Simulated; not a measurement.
ThAu2, space group P6/mmm, a run that restarts from a saved state

Program: the Python package of the program (0.2.0).

`thau2.py`
```python
# -*- coding: utf-8 -*-
import dft
import numpy as np

config = {
    "kgrid": (6, 6, 8),
    "filling": "cold",
}

vectors = np.array([
    [4.747, 0.0, 0.0],
    [-2.3735, 4.11102259, 0.0],
    [0.0, 0.0, 3.421],
])
thau2 = (
    dft.Lattice.of(vectors)
    .atom("Th", [0.0, 0.0, 0.0])
    .atom("Au", [1 / 3, 2 / 3, 0.5])
    .atom("Au", [2 / 3, 1 / 3, 0.5])
)

setup = (
    thau2.calculation()
    .kpoints(*config["kgrid"])
    .occupations(config["filling"], width=100 * dft.meV)
    .functional(dft.Functional.PBESOL)
    .forces()
    .checkpoint(write="state")
)
with dft.exiting_at_sigterm():
    res = setup.run(threads=1, backend="cpu", resume=True)
print("returned:", type(res).__name__)
print(f"F = {res.report['free_energy_ev']:.5f} eV, {res.report['n_iterations']} iterations")
```

```console
$ python thau2.py
DeckWarning: basis.ecutwfc = 420 eV, auto-derived from the records' recommended cutoffs: set by Th (normal level)
returned: RunOutcome
F = -39072.50875 eV, 6 iterations
```
(Warnings from the package without file and line.)

```console
$ python thau2.py
DeckWarning: basis.ecutwfc = 420 eV, auto-derived from the records' recommended cutoffs: set by Th (normal level)
returned: CompletedStep
F = -39072.50875 eV, 6 iterations
```
(Warnings from the package without file and line.)

Total energies depend on the potentials; only differences at equal settings carry meaning. A total without «per atom» is that of the cell as typed. For a metal this k-point mesh is coarse: on a finer one energies can move by several to tens of meV an atom and pressures by half a GPa or more, differences at one mesh by less. Spin-orbit coupling, which matters for elements this heavy, is left out. The structure is a deposited one; some such entries were measured under pressure or heat, so a shift against it needn't be the functional's error alone. Timing: 3.7 s on 1 thread of Arm Neoverse V2 (shared host), peak memory 0.44 GiB.

(A comment or docstring line of the script was reworded after the run, the code is as it ran; lines on the test bed's own set-up are left out of the output.)
